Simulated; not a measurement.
# Na2C: what a guessed cell relaxes into, part 3 of 3

The task: take a trial cell of Na2C to zero force and stress.

DFT PBE, scalar-relativistic, plane waves, PAW. The steps go on from the part before.

## 6. Final relaxation

The end of the coarse run is made exact in the group found at a tolerance of 0.06 Å and reduced to its primitive cell.

input.yaml reads:

```yaml
crystal:
  lattice:
    - [-1.5378045604, 1.5378045604, 6.2970477937]
    - [1.5378045604, -1.5378045604, 6.2970477937]
    - [1.5378045604, 1.5378045604, -6.2970477937]
  atoms:
    - { symbol: Na, position: [0.3866352478, 0.3866352478, 0.0] }
    - { symbol: Na, position: [0.6133647522, 0.6133647522, 0.0] }
    - { symbol: C, position: [0.0, 0.0, 0.0] }
basis:
  ecutwfc: 420
kpoints:
  mp_grid: { grid: [20, 20, 20] }
hamiltonian:
  xc: pbe
scf:
  occupations: { method: gaussian, width: 0.1 }
output:
  forces: true
  stress: true
  eigenvalues: true
relax:
  adjacent_minimum: "off"
  f_tol: 0.01
  max_steps: 80
  cell: { stress_tol: 0.05 }
```

Command:

```sh
$ dft run input.yaml --threads 1 --pin off --max-ram 2048MiB --backend cpu --events-out ev --progress --plain --runs-dir out
```

The log of the run:

```text
Warning: RAYON_NUM_THREADS=1 ignored (pool sized by the plan → 1); use --threads N
basis.fft_grid_basis auto: the FFT boxes are laid along the combinations [[1, 0, 1], [0, 1, 1], [0, 0, 1]] of the cell's own vectors, 3.076, 3.076 and 6.662 Å long. The dense box has 24×24×45 points. Along the cell's own vectors, as sized, it would have 45×45×45, 3.52 times as many. Of the 16 symmetry operations that the crystal satisfies within crystal.symmetry.tolerance (time reversal apart; of a slab, those that keep its plane) the dense box along the cell's own vectors carries 16, and the one as laid loses 12 of those. basis.fft_grid_basis: typed keeps the cell's own vectors: state it where this run's energies or levels are differenced outside the engine with another run's, or held beside a run that keeps those vectors.
Engine: dft, x86_64-unknown-linux-gnu
Pseudopotentials: kind: paw
Pseudopotential: Na, paw, valence charge 9, recommended cutoff 420 eV (normal), Na.paw
Pseudopotential: C, paw, valence charge 4, recommended cutoff 420 eV (normal), C.paw
Functional definition: PBE
  parameter kappa = 0.804
  parameter beta = 0.06672455060314922
  exchange = pbe_x(kappa = kappa, mu = beta*pi^2/3)
  correlation = pbe_c(beta = beta)
Crystal: 3 atoms, lattice volume = 59.566 Å³
Basis set: ecut = 420 eV, 1145 PW (Γ), FFT grids on a1+a3, a2+a3, a3, exchange–correlation on 48×48×90 points (8 copies of the dense FFT grid, shifted against one another)
Bands: 15, of which v1, the nominal top of the filled ones, is band 11 counted from 1 (10 counted from 0)
Symmetry: 16 space group operations
Space group: I4/mmm (ITA 139), of the structure as read, at distance tolerance 3.9e-5 Å
k-points: 641 of 8000
Non-local potential: Na, projectors of the file, l = 0: 3, l = 1: 2, l = 2: 1
Non-local potential: C, projectors of the file, l = 0: 2, l = 1: 2, l = 2: 1
PAW form: soft (Blöchl's): semilocal exchange-correlation on the pseudo side does not see the compensation charge
PAW one-centre angular grid: Na, 110 points (default); XC on 64 Gauss nodes
PAW one-centre angular grid: C, 110 points (default); XC on 64 Gauss nodes
Initial density: superposition of atomic densities (neutral atoms: chi_scale 0, normalization atom), corrected by the library's trained network
Initial wavefunctions: pseudopotential atomic-orbital guess
Functional: x = pbe(κ = 0.804, μ = 0.2195149727645171), c = pbe(β = 0.06672455060314922)
SCF iter   1: F=—  HF=-3219.708015 eV  |F-HF|=—  |Δ(HF+E_count)|=         —  Δρ=7.97e-3  dr2=3.80e-2  ethr=1.77e-3  ⟨swp⟩=4.9  Hψ=42704  notcnv=0
preconditioner: auto → Kerker (q_TF=auto, 2.311 Å⁻¹)  [metal: Δε(μ)=0.018 eV  Ē_g=7.261 eV  σ=0.100 eV  W_gap=0.10  n_scr=12 (ndim 8)  ℏωp=11.8 eV  f_vac=0.000  D(μ)=1.31/eV (n_scr^D=4)]
SCF iter   2: F=—  HF=-3219.700683 eV  |F-HF|=—  |Δ(HF+E_count)|=   7.33e-3  Δρ=4.21e-3  dr2=1.17e-2  ethr=1.73e-4  ⟨swp⟩=1.0  Hψ=14743  notcnv=0
SCF iter   3: F=—  HF=-3219.697739 eV  |F-HF|=—  |Δ(HF+E_count)|=   2.94e-3  Δρ=7.85e-4  dr2=5.09e-4  ethr=5.31e-5  ⟨swp⟩=1.5  Hψ=9934  notcnv=0
SCF iter   4: F=—  HF=-3219.697746 eV  |F-HF|=—  |Δ(HF+E_count)|=   7.88e-6  Δρ=3.68e-4  dr2=9.43e-5  ethr=2.32e-6  ⟨swp⟩=2.0  Hψ=15457  notcnv=0
SCF iter   5: F=—  HF=-3219.697756 eV  |F-HF|=—  |Δ(HF+E_count)|=   9.71e-6  Δρ=1.23e-4  dr2=1.02e-5  ethr=4.29e-7  ⟨swp⟩=2.8  Hψ=17238  notcnv=0
SCF iter   6: F=—  HF=-3219.697758 eV  |F-HF|=—  |Δ(HF+E_count)|=   2.05e-6  Δρ=4.40e-5  dr2=1.91e-6  ethr=4.65e-8  ⟨swp⟩=2.2  Hψ=16457  notcnv=0
SCF iter   7: F=—  HF=-3219.697759 eV  |F-HF|=—  |Δ(HF+E_count)|=   7.99e-7  Δρ=1.21e-5  dr2=3.83e-7  ethr=8.66e-9  ⟨swp⟩=2.0  Hψ=11392  notcnv=0
SCF iter   8: F=-3219.697759 eV  HF=-3219.697759 eV  |F-HF|=7.80e-9  |Δ(HF+E_count)|=   4.73e-8  Δρ=5.88e-6  dr2=2.22e-8  ethr=4.55e-10  ⟨swp⟩=4.2  Hψ=28493  notcnv=0
SCF 1 converged in 8 iterations: F = -3219.697759 eV  dr2 = 2.22e-8
relax step   1: F+E_penalty+E_count = -3219.69775900 eV  Δ(F+E_penalty+E_count) = +0.000e0 eV  max|allowed force component| = 2.210e-2 eV/Å  Δτ_max = 0.0000 Å  P = +0.256 GPa  Ω = 59.566 Å³  (8 SCF iters, dr2 threshold 1.00e-7 eV, accepted)
Crystal: 3 atoms, lattice volume = 60.151 Å³
Basis set: ecut = 420 eV, 1193 PW (Γ), FFT grids on a1+a3, a2+a3, a3, exchange–correlation on 48×48×90 points (8 copies of the dense FFT grid, shifted against one another)
Initial density: handed on by an earlier stage of this run
Initial wavefunctions: those handed on with the density
iter 1 solved again at ethr=8.66e-6 eV; its pass at ethr=3.10e-3 eV (dr2=1.91e-3 eV) is discarded
SCF iter   1: F=—  HF=-3219.700795 eV  |F-HF|=—  |Δ(HF+E_count)|=         —  Δρ=1.00e-3  dr2=1.98e-3  ethr=8.66e-6  ⟨swp⟩=1.3  Hψ=56455  notcnv=0
preconditioner: auto → Kerker (q_TF=auto, 2.307 Å⁻¹)  [metal: Δε(μ)=0.006 eV  Ē_g=7.308 eV  σ=0.100 eV  W_gap=0.03  n_scr=12 (ndim 8)  ℏωp=11.7 eV  f_vac=0.000  D(μ)=1.53/eV (n_scr^D=12)]
SCF iter   2: F=—  HF=-3219.700557 eV  |F-HF|=—  |Δ(HF+E_count)|=   2.38e-4  Δρ=5.47e-4  dr2=6.25e-4  ethr=8.66e-6  ⟨swp⟩=1.0  Hψ=9615  notcnv=0
SCF iter   3: F=—  HF=-3219.700429 eV  |F-HF|=—  |Δ(HF+E_count)|=   1.28e-4  Δρ=1.55e-4  dr2=1.05e-4  ethr=2.84e-6  ⟨swp⟩=1.0  Hψ=9615  notcnv=0
SCF iter   4: F=—  HF=-3219.700396 eV  |F-HF|=—  |Δ(HF+E_count)|=   3.37e-5  Δρ=7.77e-5  dr2=9.27e-6  ethr=4.79e-7  ⟨swp⟩=1.0  Hψ=9615  notcnv=0
SCF iter   5: F=—  HF=-3219.700394 eV  |F-HF|=—  |Δ(HF+E_count)|=   1.32e-6  Δρ=2.44e-5  dr2=3.49e-7  ethr=4.22e-8  ⟨swp⟩=2.1  Hψ=11886  notcnv=0
SCF iter   6: F=-3219.700394 eV  HF=-3219.700394 eV  |F-HF|=3.05e-8  |Δ(HF+E_count)|=   5.66e-9  Δρ=9.36e-6  dr2=8.03e-8  ethr=1.36e-9  ⟨swp⟩=4.1  Hψ=29116  notcnv=0
SCF 2 converged in 6 iterations: F = -3219.700394 eV  dr2 = 8.03e-8
relax step   2: F+E_penalty+E_count = -3219.70039424 eV  Δ(F+E_penalty+E_count) = -2.635e-3 eV  max|allowed force component| = 3.510e-3 eV/Å  Δτ_max = 0.0076 Å  P = +0.055 GPa  Ω = 60.151 Å³  energy of the carried Pulay correction = -2.920e-4 eV  (6 SCF iters, dr2 threshold 3.00e-7 eV, accepted)
Crystal: 3 atoms, lattice volume = 60.126 Å³
Basis set: ecut = 420 eV, 1169 PW (Γ), FFT grids on a1+a3, a2+a3, a3, exchange–correlation on 48×48×90 points (8 copies of the dense FFT grid, shifted against one another)
iter 1 solved again at ethr=4.04e-6 eV; its pass at ethr=3.10e-3 eV (dr2=8.88e-4 eV) is discarded
SCF iter   1: F=—  HF=-3219.701939 eV  |F-HF|=—  |Δ(HF+E_count)|=         —  Δρ=1.07e-3  dr2=8.05e-4  ethr=4.04e-6  ⟨swp⟩=1.7  Hψ=55162  notcnv=0
preconditioner: auto → Kerker (q_TF=auto, 2.307 Å⁻¹)  [metal: Δε(μ)=0.005 eV  Ē_g=7.283 eV  σ=0.100 eV  W_gap=0.03  n_scr=12 (ndim 8)  ℏωp=11.7 eV  f_vac=0.000  D(μ)=1.55/eV (n_scr^D=12)]
SCF iter   2: F=—  HF=-3219.701835 eV  |F-HF|=—  |Δ(HF+E_count)|=   1.05e-4  Δρ=4.33e-4  dr2=8.05e-5  ethr=3.66e-6  ⟨swp⟩=1.7  Hψ=10313  notcnv=0
SCF iter   3: F=—  HF=-3219.701839 eV  |F-HF|=—  |Δ(HF+E_count)|=   4.35e-6  Δρ=1.68e-4  dr2=1.77e-5  ethr=3.66e-7  ⟨swp⟩=1.1  Hψ=9687  notcnv=0
SCF iter   4: F=—  HF=-3219.701850 eV  |F-HF|=—  |Δ(HF+E_count)|=   1.07e-5  Δρ=4.85e-5  dr2=5.50e-6  ethr=8.06e-8  ⟨swp⟩=1.9  Hψ=10285  notcnv=0
SCF iter   5: F=—  HF=-3219.701850 eV  |F-HF|=—  |Δ(HF+E_count)|=   5.33e-7  Δρ=1.43e-5  dr2=3.97e-7  ethr=2.50e-8  ⟨swp⟩=1.9  Hψ=10275  notcnv=0
SCF iter   6: F=-3219.701850 eV  HF=-3219.701850 eV  |F-HF|=3.24e-8  |Δ(HF+E_count)|=   1.11e-7  Δρ=7.77e-6  dr2=4.08e-8  ethr=7.41e-10  ⟨swp⟩=4.1  Hψ=29031  notcnv=0
SCF 3 converged in 6 iterations: F = -3219.701850 eV  dr2 = 4.08e-8
relax step   3: F+E_penalty+E_count = -3219.70184993 eV  Δ(F+E_penalty+E_count) = -1.456e-3 eV  max|allowed force component| = 5.859e-3 eV/Å  Δτ_max = 0.0119 Å  P = -0.149 GPa  Ω = 60.126 Å³  energy of the carried Pulay correction = -2.796e-4 eV  (6 SCF iters, dr2 threshold 1.63e-7 eV, accepted)
Crystal: 3 atoms, lattice volume = 59.602 Å³
iter 1 solved again at ethr=5.70e-7 eV; its pass at ethr=3.10e-3 eV (dr2=1.26e-4 eV) is discarded
SCF iter   1: F=—  HF=-3219.702663 eV  |F-HF|=—  |Δ(HF+E_count)|=         —  Δρ=5.45e-4  dr2=1.16e-4  ethr=5.70e-7  ⟨swp⟩=2.2  Hψ=59876  notcnv=0
preconditioner: auto → Kerker (q_TF=auto, 2.311 Å⁻¹)  [metal: Δε(μ)=0.008 eV  Ē_g=7.325 eV  σ=0.100 eV  W_gap=0.04  n_scr=12 (ndim 8)  ℏωp=11.8 eV  f_vac=0.000  D(μ)=1.58/eV (n_scr^D=12)]
SCF iter   2: F=—  HF=-3219.702672 eV  |F-HF|=—  |Δ(HF+E_count)|=   8.55e-6  Δρ=3.17e-4  dr2=6.37e-5  ethr=5.29e-7  ⟨swp⟩=1.0  Hψ=9615  notcnv=0
SCF iter   3: F=—  HF=-3219.702685 eV  |F-HF|=—  |Δ(HF+E_count)|=   1.30e-5  Δρ=9.77e-5  dr2=1.80e-5  ethr=2.89e-7  ⟨swp⟩=1.4  Hψ=9842  notcnv=0
SCF iter   4: F=—  HF=-3219.702687 eV  |F-HF|=—  |Δ(HF+E_count)|=   2.07e-6  Δρ=4.37e-5  dr2=5.11e-6  ethr=8.20e-8  ⟨swp⟩=1.9  Hψ=10284  notcnv=0
SCF iter   5: F=-3219.702686 eV  HF=-3219.702686 eV  |F-HF|=4.05e-8  |Δ(HF+E_count)|=   7.79e-7  Δρ=1.08e-5  dr2=1.21e-7  ethr=7.04e-10  ⟨swp⟩=3.2  Hψ=36546  notcnv=0
SCF 4 converged in 5 iterations: F = -3219.702686 eV  dr2 = 1.21e-7
relax step   4: F+E_penalty+E_count = -3219.70268606 eV  Δ(F+E_penalty+E_count) = -8.361e-4 eV  max|allowed force component| = 8.735e-3 eV/Å  Δτ_max = 0.0090 Å  P = -0.069 GPa  Ω = 59.602 Å³  energy of the carried Pulay correction = -1.796e-5 eV  (5 SCF iters, dr2 threshold 1.55e-7 eV, accepted)
Crystal: 3 atoms, lattice volume = 59.205 Å³
iter 1 solved again at ethr=2.02e-6 eV; its pass at ethr=3.10e-3 eV (dr2=4.44e-4 eV) is discarded
SCF iter   1: F=—  HF=-3219.703126 eV  |F-HF|=—  |Δ(HF+E_count)|=         —  Δρ=5.80e-4  dr2=4.65e-4  ethr=2.02e-6  ⟨swp⟩=2.0  Hψ=55107  notcnv=0
preconditioner: auto → Kerker (q_TF=auto, 2.313 Å⁻¹)  [metal: Δε(μ)=0.005 eV  Ē_g=7.335 eV  σ=0.100 eV  W_gap=0.03  n_scr=12 (ndim 8)  ℏωp=11.8 eV  f_vac=0.000  D(μ)=1.56/eV (n_scr^D=12)]
SCF iter   2: F=—  HF=-3219.703059 eV  |F-HF|=—  |Δ(HF+E_count)|=   6.78e-5  Δρ=2.71e-4  dr2=8.54e-5  ethr=2.02e-6  ⟨swp⟩=1.0  Hψ=9619  notcnv=0
SCF iter   3: F=—  HF=-3219.703045 eV  |F-HF|=—  |Δ(HF+E_count)|=   1.32e-5  Δρ=8.89e-5  dr2=1.20e-5  ethr=3.88e-7  ⟨swp⟩=1.0  Hψ=9615  notcnv=0
SCF iter   4: F=—  HF=-3219.703044 eV  |F-HF|=—  |Δ(HF+E_count)|=   1.64e-6  Δρ=3.03e-5  dr2=5.84e-7  ethr=5.45e-8  ⟨swp⟩=1.9  Hψ=14388  notcnv=0
SCF iter   5: F=—  HF=-3219.703044 eV  |F-HF|=—  |Δ(HF+E_count)|=   1.18e-7  Δρ=1.04e-5  dr2=3.98e-8  ethr=2.65e-9  ⟨swp⟩=3.0  Hψ=17026  notcnv=0
SCF iter   6: F=-3219.703044 eV  HF=-3219.703044 eV  |F-HF|=6.73e-10  |Δ(HF+E_count)|=   4.19e-9  Δρ=3.93e-6  dr2=8.59e-9  ethr=7.67e-11  ⟨swp⟩=4.0  Hψ=33259  notcnv=0
SCF 5 converged in 6 iterations: F = -3219.703044 eV  dr2 = 8.59e-9
relax step   5: F+E_penalty+E_count = -3219.70304378 eV  Δ(F+E_penalty+E_count) = -3.577e-4 eV  max|allowed force component| = 5.584e-4 eV/Å  Δτ_max = 0.0087 Å  P = -0.010 GPa  Ω = 59.205 Å³  energy of the carried Pulay correction = +1.816e-4 eV  (6 SCF iters, dr2 threshold 1.69e-8 eV, accepted)
Crystal: 3 atoms, lattice volume = 59.119 Å³
iter 1 solved again at ethr=2.92e-8 eV; its pass at ethr=3.10e-3 eV (dr2=6.42e-6 eV) is discarded
SCF iter   1: F=—  HF=-3219.703086 eV  |F-HF|=—  |Δ(HF+E_count)|=         —  Δρ=1.01e-4  dr2=5.92e-6  ethr=2.92e-8  ⟨swp⟩=2.1  Hψ=53653  notcnv=0
preconditioner: auto → Kerker (q_TF=auto, 2.314 Å⁻¹)  [metal: Δε(μ)=0.003 eV  Ē_g=7.348 eV  σ=0.100 eV  W_gap=0.02  n_scr=12 (ndim 8)  ℏωp=11.8 eV  f_vac=0.000  D(μ)=1.57/eV (n_scr^D=12)]
SCF iter   2: F=—  HF=-3219.703093 eV  |F-HF|=—  |Δ(HF+E_count)|=   7.23e-6  Δρ=5.16e-5  dr2=1.21e-6  ethr=2.69e-8  ⟨swp⟩=1.0  Hψ=9628  notcnv=0
SCF iter   3: F=—  HF=-3219.703093 eV  |F-HF|=—  |Δ(HF+E_count)|=   2.04e-7  Δρ=1.93e-5  dr2=3.15e-7  ethr=5.48e-9  ⟨swp⟩=1.1  Hψ=9684  notcnv=0
SCF iter   4: F=—  HF=-3219.703093 eV  |F-HF|=—  |Δ(HF+E_count)|=   1.28e-7  Δρ=7.23e-6  dr2=1.19e-7  ethr=1.43e-9  ⟨swp⟩=1.9  Hψ=11137  notcnv=0
SCF iter   5: F=—  HF=-3219.703093 eV  |F-HF|=—  |Δ(HF+E_count)|=  9.32e-10  Δρ=2.76e-6  dr2=6.96e-9  ethr=5.42e-10  ⟨swp⟩=1.9  Hψ=10262  notcnv=0
SCF iter   6: F=—  HF=-3219.703093 eV  |F-HF|=—  |Δ(HF+E_count)|=   2.59e-9  Δρ=1.19e-6  dr2=1.22e-9  ethr=3.16e-11  ⟨swp⟩=2.0  Hψ=15731  notcnv=0
SCF iter   7: F=—  HF=-3219.703093 eV  |F-HF|=—  |Δ(HF+E_count)|=  2.39e-10  Δρ=3.45e-7  dr2=8.14e-11  ethr=5.54e-12  ⟨swp⟩=3.0  Hψ=15665  notcnv=0
SCF iter   8: F=-3219.703093 eV  HF=-3219.703093 eV  |F-HF|=4.55e-13  |Δ(HF+E_count)|=  1.55e-11  Δρ=6.74e-8  dr2=5.28e-12  ethr=1.00e-12  ⟨swp⟩=5.0  Hψ=35406  notcnv=0
SCF 6 converged in 8 iterations: F = -3219.703093 eV  dr2 = 5.28e-12
relax step   6: F+E_penalty+E_count = -3219.70309346 eV  Δ(F+E_penalty+E_count) = -4.968e-5 eV  max|allowed force component| = 1.259e-4 eV/Å  Δτ_max = 0.0017 Å  P = +0.002 GPa  Ω = 59.119 Å³  energy of the carried Pulay correction = +2.251e-4 eV  (8 SCF iters, accepted)
Initial wavefunctions: pseudopotential atomic-orbital guess (no wavefunctions were taken with the density)
iter 1 solved again at ethr=3.35e-7 eV; its pass at ethr=3.10e-3 eV (dr2=7.37e-5 eV) is discarded
SCF iter   1: F=—  HF=-3219.701777 eV  |F-HF|=—  |Δ(HF+E_count)|=         —  Δρ=3.39e-4  dr2=2.32e-6  ethr=3.35e-7  ⟨swp⟩=3.0  Hψ=66613  notcnv=0
preconditioner: auto → Kerker (q_TF=auto, 2.314 Å⁻¹)  [metal: Δε(μ)=0.004 eV  Ē_g=7.349 eV  σ=0.100 eV  W_gap=0.02  n_scr=12 (ndim 8)  ℏωp=11.8 eV  f_vac=0.000  D(μ)=1.57/eV (n_scr^D=12)]
SCF iter   2: F=—  HF=-3219.702633 eV  |F-HF|=—  |Δ(HF+E_count)|=   8.56e-4  Δρ=1.72e-4  dr2=6.10e-7  ethr=1.05e-8  ⟨swp⟩=2.3  Hψ=12583  notcnv=0
SCF iter   3: F=—  HF=-3219.702865 eV  |F-HF|=—  |Δ(HF+E_count)|=   2.32e-4  Δρ=5.87e-5  dr2=8.74e-8  ethr=2.77e-9  ⟨swp⟩=2.1  Hψ=11849  notcnv=0
SCF iter   4: F=—  HF=-3219.702895 eV  |F-HF|=—  |Δ(HF+E_count)|=   2.96e-5  Δρ=2.30e-6  dr2=2.89e-9  ethr=3.97e-10  ⟨swp⟩=2.6  Hψ=15360  notcnv=0
SCF iter   5: F=—  HF=-3219.702895 eV  |F-HF|=—  |Δ(HF+E_count)|=   1.53e-8  Δρ=1.02e-6  dr2=2.29e-9  ethr=1.31e-11  ⟨swp⟩=2.2  Hψ=12524  notcnv=0
SCF iter   6: F=—  HF=-3219.702895 eV  |F-HF|=—  |Δ(HF+E_count)|=  1.61e-10  Δρ=6.73e-7  dr2=9.95e-10  ethr=1.04e-11  ⟨swp⟩=1.0  Hψ=9615  notcnv=0
SCF iter   7: F=—  HF=-3219.702895 eV  |F-HF|=—  |Δ(HF+E_count)|=  9.78e-11  Δρ=2.24e-7  dr2=1.21e-10  ethr=4.52e-12  ⟨swp⟩=1.0  Hψ=9622  notcnv=0
SCF iter   8: F=-3219.702895 eV  HF=-3219.702895 eV  |F-HF|=9.55e-12  |Δ(HF+E_count)|=  1.23e-11  Δρ=6.20e-8  dr2=9.62e-12  ethr=1.00e-12  ⟨swp⟩=5.0  Hψ=35320  notcnv=0
SCF 7 converged in 8 iterations: F = -3219.702895 eV  dr2 = 9.62e-12
relax step   7: F+E_penalty+E_count = -3219.70289493 eV  Δ(F+E_penalty+E_count) = +1.985e-4 eV  max|allowed force component| = 1.503e-4 eV/Å  Δτ_max = 0.0000 Å  P = -0.005 GPa  Ω = 59.119 Å³  stress off target by 1.91e-2 GPa  SCF on the basis re-selected at this cell (its energy is not comparable with the rows above)  (8 SCF iters)
basis re-selected at this cell: Δ(F+E_penalty+E_count) = +1.985e-4 eV, ΔP = -0.006 GPa vs the last step (what re-selecting the basis moved, of the pressure what is left beyond the Pulay correction that the steps carried, after the strain that the cell walked since its last selection, with what the two solves' SCF thresholds leave and, on support functions, any second-order correction that the steps lacked; it is no measure of the basis error at this ecutwfc). This SCF's stress stands 1.91e-2 GPa from its target on what of the cell is left free (relax.cell.stress_tol is 5.00e-2 GPa) and its largest allowed force component is 1.50e-4 eV/Å (relax.f_tol is 1.00e-2 eV/Å): within both
SCF converged after 8 iterations
Free energy (F): -3219.702895 eV
Harris-Foulkes:  -3219.702895 eV  (|F-HF|=9.55e-12)
Internal energy: -3219.695042 eV  (E = F + TS)
E sigma→0 (E₀):  -3219.698969 eV
Entropy (-TS):   -0.007853 eV (-2.618 meV/atom)
Fermi energy:    3.197532 eV
--- Per-component energies (eV) ---
  E_band       = -438.835741
  E_kinetic    = 320.018907
  E_local      = -2844.675377  (includes V_loc(G=0)·N_el)
  E_nonlocal   = 258.695386
  E_hartree    = 1033.432827
  E_xc         = -123.129747
  E_vxc        = -155.832726  (∫ρ·V_xc dr)
  E_paw        = -623.831624  (= ΣΔE_a)
  E_vpaw       = -83.907619  (= ΣTr[D̂ρ^β])
  E_aug_tail   = -0.000025  (compensation charges beyond the density's cutoff)
  E_ewald      = -1240.205388
  E_smearing   = -0.007853  (= −TS)
  E_closure    = 0.000000  (closes the sum)
  Σ components = -3219.702895   (vs F -3219.702895, Δ=0.00e0)
--- Forces (eV/Å), atoms counted from 1 ---
  atom   1  Na     0.00000000     0.00000000    -0.00015034
  atom   2  Na    -0.00000000    -0.00000000     0.00015034
  atom   3  C      0.00000000    -0.00000000     0.00000000
  max |Σ_I F_I| component: 4.34e-19 eV/Å
--- Stress (GPa, compression-positive) ---
        0.002664       0.000000       0.000000
        0.000000       0.002664      -0.000000
        0.000000      -0.000000      -0.019099
  P = ⅓ Tr σ = -0.0046 GPa (-0.046 kbar)
--- Band table (eV; the first three rows and the last of 641) ---
  k-point 0: bands = ["-48.3773", "-48.3643", "-20.4249", "-20.2672", "-20.2340", "-20.2340", "-20.2201", "-20.2201", "-6.1822", "1.5300", "2.0879", "4.8456", "4.8456", "9.6673", "11.3430"]
  k-point 1: bands = ["-48.3769", "-48.3640", "-20.4237", "-20.2669", "-20.2371", "-20.2364", "-20.2227", "-20.2224", "-6.1378", "1.5826", "2.1516", "4.7297", "4.7368", "9.6854", "11.5086"]
  k-point 2: bands = ["-48.3759", "-48.3630", "-20.4202", "-20.2658", "-20.2461", "-20.2434", "-20.2303", "-20.2291", "-6.0076", "1.7353", "2.3380", "4.4291", "4.4411", "9.7391", "11.9491"]
  k-point 640: bands = ["-48.3767", "-48.3649", "-20.4095", "-20.2832", "-20.2359", "-20.2359", "-20.2182", "-20.2182", "-6.1520", "0.3991", "4.3526", "4.8447", "4.8447", "7.1532", "11.8378"]
--- Relaxed structure (6 steps of the walk, 6 accepted, 1 SCFs on fresh bases) ---
  F+E_penalty+E_count = -3219.70289493 eV   max|allowed force component| = 1.503e-4 eV/Å   (the final SCF, on the basis selected at the relaxed cell)
  cell:  # Å, volume = 59.1194 Å³
    - [-1.5606910207962512, 1.5606910207962512, 6.067864294515215]
    - [1.5606910207962512, -1.5606910207962512, 6.067864294515215]
    - [1.5606910207962512, 1.5606910207962512, -6.067864294515215]
  atoms:
    - { symbol: Na, position: [0.3847457214712846, 0.3847457214712846, 2.264139846840726e-34] }
    - { symbol: Na, position: [0.6152542785287155, 0.6152542785287155, 1.0478134771239677e-34] }
    - { symbol: C, position: [-5.731466154939676e-35, -5.723301957568209e-34, -6.296548132465404e-34] }
```

Wall time 2.6 min (1 thread of Intel Xeon Platinum 8375C at 2.90GHz (Ice Lake), shared host); peak memory 0.87 GiB.

Step by step:

| step | E - E(step 1) (eV/cell) | largest force component (eV/Å) | pressure (GPa) | volume (Å³) |
| --- | --- | --- | --- | --- |
| 1 | 0.0000 | 0.0221 | 0.26 | 59.57 |
| 2 | -0.0026 | 0.0035 | 0.06 | 60.15 |
| 3 | -0.0041 | 0.0059 | -0.15 | 60.13 |
| 4 | -0.0049 | 0.0087 | -0.07 | 59.60 |
| 5 | -0.0053 | 0.0006 | -0.01 | 59.21 |
| 6 | -0.0053 | 0.0001 | 0.00 | 59.12 |
| 7 | -0.0051 | 0.0001 | 0.00 | 59.12 |

Step 1 is the start. Step 7 repeats the geometry before it on a plane-wave basis chosen anew for that cell, so its energy need not be comparable with the rows above.

Lengths and angles in the start's conventional setting:

|  | before | after | change |
| --- | --- | --- | --- |
| a (Å) | 3.076 | 3.121 | +1.5 % |
| b (Å) | 3.076 | 3.121 | +1.5 % |
| c (Å) | 12.594 | 12.136 | -3.6 % |
| volume (Å³/atom) | 19.86 | 19.71 | -0.8 % |
| shortest distance (Å) | 2.602 | 2.613 | +0.4 % |
| space group (0.01 Å) | I4/mmm | I4/mmm | same |

The run keeps the 16 symmetry operations of the start, so it could not have lowered the symmetry.

## 7. Outcome

This closing draws on all 3 parts. Changes of volume or cell count from the first structure of part 1.

```
                              quantity                                                                       value
symmetry at the end (tolerance 0.05 Å)                                                space group I4/mmm (No. 139)
                     conventional cell  a = 3.121 Å, b = 3.121 Å, c = 12.136 Å, α = 90.00°, β = 90.00°, γ = 90.00°
                                volume                                                               19.71 Å³/atom
              energy over the elements                                                               +1.36 eV/atom
                       gap on the mesh                                                                none (metal)
```

The symmetry goes from space group Fmmm (No. 69) to space group I4/mmm (No. 139), and the volume per atom grows by 16.4 % from the first guess. The formation energy is positive, so the separate elements lie lower. No finished test with a distortion of lower symmetry is shown, so the end may be a saddle point. Other magnetic orders were not searched.
